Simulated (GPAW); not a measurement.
A run of GPAW 26.7.0 is set up as follows.

Contents of run.py:

```python
from ase.io import read, write
from ase.optimize import BFGS
from ase.units import Bohr
from gpaw import GPAW, PW
from gpaw.elf import elf_from_dft_calculation

atoms = read('TaRu.xyz')

calc = GPAW(mode=PW(600),
            xc={'name': 'vdW-DF', 'backend': 'libvdwxc'},
            kpts={'size': (6, 6, 6), 'gamma': True},
            occupations={'name': 'fermi-dirac', 'width': 0.05},
            setups={'Ru': '8', 'Ta': '5'},
            nbands='150%',
            convergence={'density': 1e-05, 'energy': 1e-05},
            maxiter=150,
            txt='gpaw.txt')
atoms.calc = calc
opt = BFGS(atoms, trajectory='relax.traj', logfile='-')
done = opt.run(fmax=0.02, steps=60)
calc.write('gs.gpw')
write('result.traj', atoms)
print('Converged:', done)
print('Cell:', atoms.cell.cellpar().round(4))
print('Volume:', round(atoms.get_volume(), 4))
print(atoms.get_scaled_positions().round(5))

# fields on the real-space grid
write('density.cube', atoms, data=calc.get_pseudo_density() * Bohr**3)
write('potential.cube', atoms, data=calc.get_electrostatic_potential())
write('elf.cube', atoms, data=elf_from_dft_calculation(calc).data)
```

File TaRu.xyz:

```xyz
2
Lattice="3.0070032000 0.0213436500 0.1366946700 0.0213436500 3.0780519900 0.1750795400 0.1517386900 0.1943480400 3.4122499100" Properties=species:S:1:pos:R:3 pbc="T T T"
Ta     1.5909345468      1.6465957858      1.8604151452
Ru     3.0061114232      0.0216197042      0.1382915848
```

Potentials or basis: GPAW PAW data sets (gpaw-data 1.2.1), other valence, pw.

Command:

```console
$ OMP_NUM_THREADS=1 python run.py
```

Task: Estimate the energy gained by relaxing.

Result: 0.0 meV/atom.

Task: Predict the band gap on the k mesh.

Result: None (metal or under the smearing width).

Final structure:
```xyz
2
Lattice="3.0070 0.0213 0.1367 0.0213 3.0781 0.1751 0.1517 0.1943 3.4122" Properties=species:S:1:pos:R:3 pbc="T T T"
Ta    1.5900    1.6463    1.8617
Ru    3.0070    0.0219    0.1370
```

Caveat: the real-space grid changes only in steps as the cell moves. Spin-orbit coupling is left out, which matters for the levels of Ta.

Timing: the vdW-DF relaxation behind this (2 atoms in its input) took 58 s (wall time) on one thread of Intel Xeon Platinum 8259CL (Skylake/Cascade Lake). The host was shared with other jobs.
